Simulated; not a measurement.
# H2Br+ (singlet): PBE, BLYP, r2SCAN, B97M-V, PBE0, B3LYP, wB97M-V, B2PLYP over vertical gaps between states, def2-QZVPP

How well do these functionals follow the top wave-function level for H2Br+ (singlet) over vertical gaps between states?

Computed with an electronic-structure code, Gaussian basis. Level: def2-QZVPP, all electrons in the functionals, frozen cores in the correlation of double hybrids and RPA.

Plan: PBE, BLYP, r2SCAN, B97M-V, PBE0, B3LYP, wB97M-V, B2PLYP, at charge 1, singlet; charge 1, triplet.

4 further runs of the same task are left out: 4 set aside as unsound or not needed.

### 1 The system

The geometry is a PBE0/def2-TZVP stationary point (not a proven minimum). No spin-orbit coupling is included. The filled d shell of Br may be among the frozen orbitals whatever the setting's name suggests; the logs give the count.

3 atoms, charge 1, spin multiplicity 1.

Atoms are counted from 1 here; the program's logs count them from 0.

Bond lengths: Br1–H2 1.447 Å, Br1–H3 1.447 Å. Angles: H2–Br1–H3 92.5°.

As a file:

```xyz
3

Br    0.0000   -0.0246    0.0000
H     0.0000    0.9758   -1.0458
H     0.0000    0.9758    1.0458
```

No dispersion term is added; B97M-V, wB97M-V hold VV10 nonlocal correlation. B3LYP takes the VWN-RPA correlation.

The geometry shown and the zero of energy belong to the point charge 1, singlet. The yardstick, RCCSD(T), and other wave-function levels (R restricted, U unrestricted, valence and pair active spaces) come from earlier runs.

### 2 PBE, charge 1, singlet

in.yaml

```yaml
crystal:
  periodic: [false, false, false]
  atoms:
    - {symbol: Br, position_ang: [0.000000, -0.024617, 0.000000]}
    - {symbol: H, position_ang: [0.000000, 0.975758, -1.045847]}
    - {symbol: H, position_ang: [0.000000, 0.975758, 1.045847]}
basis:
  gaussian: {orbitals: "def2-QZVPP.json"}
total_charge: 1
hamiltonian: {xc: {name: PBE}}
output: {orbitals: {seedname: orbitals}}
```

On the command line:

```
> dft run in.yaml --threads 1 --pin off --events-out ev --progress --plain --max-ram 2393MiB
```

Output:

```text
Functional definition: PBE
  name "PBE"
  cite "Perdew, Burke & Ernzerhof, Phys. Rev. Lett. 77, 3865 (1996) doi:10.1103/PhysRevLett.77.3865"
  parent pbe
  parameter kappa = 0.804
  parameter beta = 0.06672455060314922
  exchange = pbe_x(kappa = kappa, mu = beta*pi^2/3)
  correlation = pbe_c(beta = beta)
605 factors; their error is unknown
mean field evaluation 1: about -70058.6591 eV, gradient 2.4e1 eV
mean field evaluation 2: about -70058.7192 eV, gradient 3.1e1 eV
mean field evaluation 4: about -70059.9569 eV, gradient 1.2e0 eV
mean field evaluation 8: about -70059.9499 eV, gradient 9.3e-3 eV
mean field -70059.94989281 eV, -2574.6556702212 hartree, gradient 1.0e-5 eV, S^2 0.000000; 0 other end points of the search recorded, 0 dependent functions left out
reference -70059.94992126 eV, -2574.6556712666 hartree; 18, 18 occupied and 131, 131 virtual orbitals, 605 factors
Total energy: -70059.94992126 eV, -2574.6556712666 hartree
```

Wall time 1.4 s (1 thread of Arm Neoverse V1, shared host).

### 3 PBE, charge 1, triplet

in.yaml, as its differences from that of step 2:

```diff
@@ -9,2 +9,3 @@
 total_charge: 1
+magnetization: {spin_polarized: true, initial_magnetization: 2}
 hamiltonian: {xc: {name: PBE}}
```

Same command.

Output:

```text
Functional definition: PBE
  name "PBE"
  cite "Perdew, Burke & Ernzerhof, Phys. Rev. Lett. 77, 3865 (1996) doi:10.1103/PhysRevLett.77.3865"
  parent pbe
  parameter kappa = 0.804
  parameter beta = 0.06672455060314922
  exchange = pbe_x(kappa = kappa, mu = beta*pi^2/3)
  correlation = pbe_c(beta = beta)
605 factors; their error is unknown
mean field evaluation 1: about -70052.5786 eV, gradient 1.3e1 eV
mean field evaluation 2: about -70053.0706 eV, gradient 1.2e1 eV
mean field evaluation 4: about -70053.3877 eV, gradient 4.1e-1 eV
mean field evaluation 8: about -70053.3787 eV, gradient 1.2e-2 eV
mean field evaluation 16: about -70052.4033 eV, gradient 6.5e0 eV
mean field evaluation 32: about -70053.3787 eV, gradient 2.7e-5 eV
mean field -70053.37874761 eV, -2574.4141850891 hartree, gradient 2.7e-5 eV, S^2 2.003528; 3 other end points of the search recorded, 0 dependent functions left out
reference -70053.37878958 eV, -2574.4141866313 hartree; 19, 17 occupied and 130, 132 virtual orbitals, 605 factors
Total energy: -70053.37878958 eV, -2574.4141866313 hartree
```

Run time: 8 s. Hardware: 1 thread of Arm Neoverse V1, shared host.

From the report: ⟨S²⟩ of the determinant 2.004 (pure triplet: 2.00).

From charge 1, singlet: +6.571 eV.

### 4 BLYP, charge 1, singlet

in.yaml, as its differences from that of step 3:

```diff
@@ -9,4 +9,2 @@
 total_charge: 1
-magnetization: {spin_polarized: true, initial_magnetization: 2}
-hamiltonian: {xc: {name: PBE}}
-output: {orbitals: {seedname: orbitals}}
+hamiltonian: {xc: {name: BLYP}}
```

Same command.

Output:

```text
Functional definition: BLYP
  name "BLYP"
  cite "Becke, Phys. Rev. A 38, 3098 (1988) doi:10.1103/PhysRevA.38.3098"
  cite "Lee, Yang & Parr, Phys. Rev. B 37, 785 (1988) doi:10.1103/PhysRevB.37.785"
  parameter beta = 0.0042
  parameter a = 0.04918
  parameter b = 0.132
  parameter c = 0.2533
  parameter d = 0.349
  exchange = b88_x(beta = beta)
  correlation = lyp_c(a = a, b = b, c = c, d = d)
605 factors; their error is unknown
mean field evaluation 1: about -70069.7815 eV, gradient 2.5e1 eV
mean field evaluation 2: about -70069.7528 eV, gradient 3.3e1 eV
mean field evaluation 4: about -70071.2219 eV, gradient 1.2e0 eV
mean field evaluation 8: about -70071.2151 eV, gradient 1.2e-2 eV
mean field -70071.21507321 eV, -2575.0696579650 hartree, gradient 1.1e-5 eV, S^2 0.000000; 0 other end points of the search recorded, 0 dependent functions left out
reference -70071.21530058 eV, -2575.0696663208 hartree; 18, 18 occupied and 131, 131 virtual orbitals, 605 factors
Total energy: -70071.21530058 eV, -2575.0696663208 hartree
```

Wall time 1.8 s (1 thread of Arm Neoverse V1, shared host).

### 5 BLYP, charge 1, triplet

in.yaml, as its differences from that of step 4:

```diff
@@ -9,2 +9,3 @@
 total_charge: 1
+magnetization: {spin_polarized: true, initial_magnetization: 2}
 hamiltonian: {xc: {name: BLYP}}
```

Launched as before.

Output:

```text
Functional definition: BLYP
  name "BLYP"
  cite "Becke, Phys. Rev. A 38, 3098 (1988) doi:10.1103/PhysRevA.38.3098"
  cite "Lee, Yang & Parr, Phys. Rev. B 37, 785 (1988) doi:10.1103/PhysRevB.37.785"
  parameter beta = 0.0042
  parameter a = 0.04918
  parameter b = 0.132
  parameter c = 0.2533
  parameter d = 0.349
  exchange = b88_x(beta = beta)
  correlation = lyp_c(a = a, b = b, c = c, d = d)
605 factors; their error is unknown
mean field evaluation 1: about -70063.7643 eV, gradient 1.3e1 eV
mean field evaluation 2: about -70064.2768 eV, gradient 1.2e1 eV
mean field evaluation 4: about -70064.6636 eV, gradient 4.3e-1 eV
mean field evaluation 8: about -70064.6547 eV, gradient 1.2e-1 eV
mean field evaluation 16: about -70064.6547 eV, gradient 5.2e-5 eV
mean field evaluation 32: about -70064.6547 eV, gradient 1.3e-5 eV
mean field -70064.65467794 eV, -2574.8285678857 hartree, gradient 2.8e-5 eV, S^2 2.003275; 3 other end points of the search recorded, 0 dependent functions left out
reference -70064.65496005 eV, -2574.8285782528 hartree; 19, 17 occupied and 130, 132 virtual orbitals, 605 factors
Total energy: -70064.65496005 eV, -2574.8285782528 hartree
```

It took 8.5 s on 1 thread of Arm Neoverse V1, shared host.

From the report: ⟨S²⟩ of the determinant 2.003 (pure triplet: 2.00).

From charge 1, singlet: +6.560 eV.

### 6 r2SCAN, charge 1, singlet

in.yaml, as its differences from that of step 5:

```diff
@@ -9,3 +9,2 @@
 total_charge: 1
-magnetization: {spin_polarized: true, initial_magnetization: 2}
-hamiltonian: {xc: {name: BLYP}}
+hamiltonian: {xc: {name: r2SCAN}}
```

Launched as before.

Output:

```text
Functional definition: r2SCAN
  name "r2SCAN"
  cite "Furness, Kaplan, Ning, Perdew & Sun, J. Phys. Chem. Lett. 11, 8208 (2020) doi:10.1021/acs.jpclett.0c02405"
  cite "Furness, Kaplan, Ning, Perdew & Sun, J. Phys. Chem. Lett. 11, 9248 (2020) doi:10.1021/acs.jpclett.0c03077"
  parent r2scan
  parameter k0 = 0.174
  parameter k1 = 0.065
  parameter a1 = 4.9479
  exchange = r2scan_x(k0 = k0, k1 = k1, a1 = a1)
  correlation = r2scan_c
605 factors; their error is unknown
mean field evaluation 1: about -70068.8850 eV, gradient 2.4e1 eV
mean field evaluation 2: about -70069.0907 eV, gradient 2.9e1 eV
mean field evaluation 4: about -70069.9795 eV, gradient 8.5e-1 eV
mean field evaluation 8: about -70069.9708 eV, gradient 9.0e-3 eV
mean field -70069.97083868 eV, -2575.0239331894 hartree, gradient 9.6e-6 eV, S^2 0.000000; 0 other end points of the search recorded, 0 dependent functions left out
reference -70069.97084726 eV, -2575.0239335047 hartree; 18, 18 occupied and 131, 131 virtual orbitals, 605 factors
Total energy: -70069.97084726 eV, -2575.0239335047 hartree
```

Wall time 3 s (1 thread of Arm Neoverse V1, shared host).

### 7 r2SCAN, charge 1, triplet

in.yaml, as its differences from that of step 6:

```diff
@@ -9,2 +9,3 @@
 total_charge: 1
+magnetization: {spin_polarized: true, initial_magnetization: 2}
 hamiltonian: {xc: {name: r2SCAN}}
```

Launched as before.

Output, cut to the lines that bear on the results:

```text
Functional definition: r2SCAN
  name "r2SCAN"
  cite "Furness, Kaplan, Ning, Perdew & Sun, J. Phys. Chem. Lett. 11, 8208 (2020) doi:10.1021/acs.jpclett.0c02405"
  cite "Furness, Kaplan, Ning, Perdew & Sun, J. Phys. Chem. Lett. 11, 9248 (2020) doi:10.1021/acs.jpclett.0c03077"
  parent r2scan
[...]
605 factors; their error is unknown
[...]
mean field -70063.35996993 eV, -2574.7809882439 hartree, gradient 1.8e-5 eV, S^2 2.008457; 4 other end points of the search recorded, 0 dependent functions left out
reference -70063.35998429 eV, -2574.7809887714 hartree; 19, 17 occupied and 130, 132 virtual orbitals, 605 factors
Total energy: -70063.35998429 eV, -2574.7809887714 hartree
```

Wall time 14 s (1 thread of Arm Neoverse V1, shared host).

From the report: ⟨S²⟩ of the determinant 2.008 (pure triplet: 2.00).

From charge 1, singlet: +6.611 eV.

### 8 B97M-V, charge 1, singlet

in.yaml, as its differences from that of step 7:

```diff
@@ -9,3 +9,2 @@
 total_charge: 1
-magnetization: {spin_polarized: true, initial_magnetization: 2}
-hamiltonian: {xc: {name: r2SCAN}}
+hamiltonian: {xc: {name: B97M-V}}
```

Same command.

Output, cut to the lines that bear on the results:

```text
Functional definition: B97M-V
  name "B97M-V"
  cite "Mardirossian & Head-Gordon, J. Chem. Phys. 142, 074111 (2015) doi:10.1063/1.4907719"
  cite "Becke, J. Chem. Phys. 107, 8554 (1997) doi:10.1063/1.475007"
  cite "Vydrov & Van Voorhis, J. Chem. Phys. 133, 244103 (2010) doi:10.1063/1.3521275"
  # Of w^i u^j: cxij and so on, Table III.
[...]
  gx(w, u) = cx00 + cx01*u + cx02*u^2 + (cx10 + cx11*u)*w
  gss(w, u) = css00 + css02*u^2 + css10*w + (css32*w^3 + css42*w^4)*u^2
  gos(w, u) = cos00 + cos01*u + cos03*u^3 + cos10*w + cos32*w^3*u^2
[...]
      + integral(e_c_pw_mod_opposite_spin*gos(b97_w_opposite, b97_u_opposite)) + vv10(b, c)
605 factors; their error is unknown
[...]
mean field -70057.82276976 eV, -2574.5774998910 hartree, gradient 9.6e-6 eV, S^2 0.000000; 0 other end points of the search recorded, 0 dependent functions left out
reference -70057.82281107 eV, -2574.5775014089 hartree; 18, 18 occupied and 131, 131 virtual orbitals, 605 factors
Total energy: -70057.82281107 eV, -2574.5775014089 hartree
```

Wall time 8.5 s (1 thread of Arm Neoverse V1, shared host).

### 9 B97M-V, charge 1, triplet

in.yaml, as its differences from that of step 8:

```diff
@@ -9,2 +9,3 @@
 total_charge: 1
+magnetization: {spin_polarized: true, initial_magnetization: 2}
 hamiltonian: {xc: {name: B97M-V}}
```

The command is unchanged.

Output, cut to the lines that bear on the results:

```text
Functional definition: B97M-V
  name "B97M-V"
  cite "Mardirossian & Head-Gordon, J. Chem. Phys. 142, 074111 (2015) doi:10.1063/1.4907719"
  cite "Becke, J. Chem. Phys. 107, 8554 (1997) doi:10.1063/1.475007"
  cite "Vydrov & Van Voorhis, J. Chem. Phys. 133, 244103 (2010) doi:10.1063/1.3521275"
  # Of w^i u^j: cxij and so on, Table III.
[...]
  gx(w, u) = cx00 + cx01*u + cx02*u^2 + (cx10 + cx11*u)*w
  gss(w, u) = css00 + css02*u^2 + css10*w + (css32*w^3 + css42*w^4)*u^2
  gos(w, u) = cos00 + cos01*u + cos03*u^3 + cos10*w + cos32*w^3*u^2
[...]
      + integral(e_c_pw_mod_opposite_spin*gos(b97_w_opposite, b97_u_opposite)) + vv10(b, c)
605 factors; their error is unknown
[...]
mean field -70051.23366809 eV, -2574.3353548708 hartree, gradient 4.0e-5 eV, S^2 2.005871; 3 other end points of the search recorded, 0 dependent functions left out
reference -70051.23372527 eV, -2574.3353569721 hartree; 19, 17 occupied and 130, 132 virtual orbitals, 605 factors
Total energy: -70051.23372527 eV, -2574.3353569721 hartree
```

It took 35 s on 1 thread of Arm Neoverse V1, shared host; peak memory 0.3 GiB.

From the report: ⟨S²⟩ of the determinant 2.006 (pure triplet: 2.00).

From charge 1, singlet: +6.589 eV.

(Continued in part 2 of 2.)
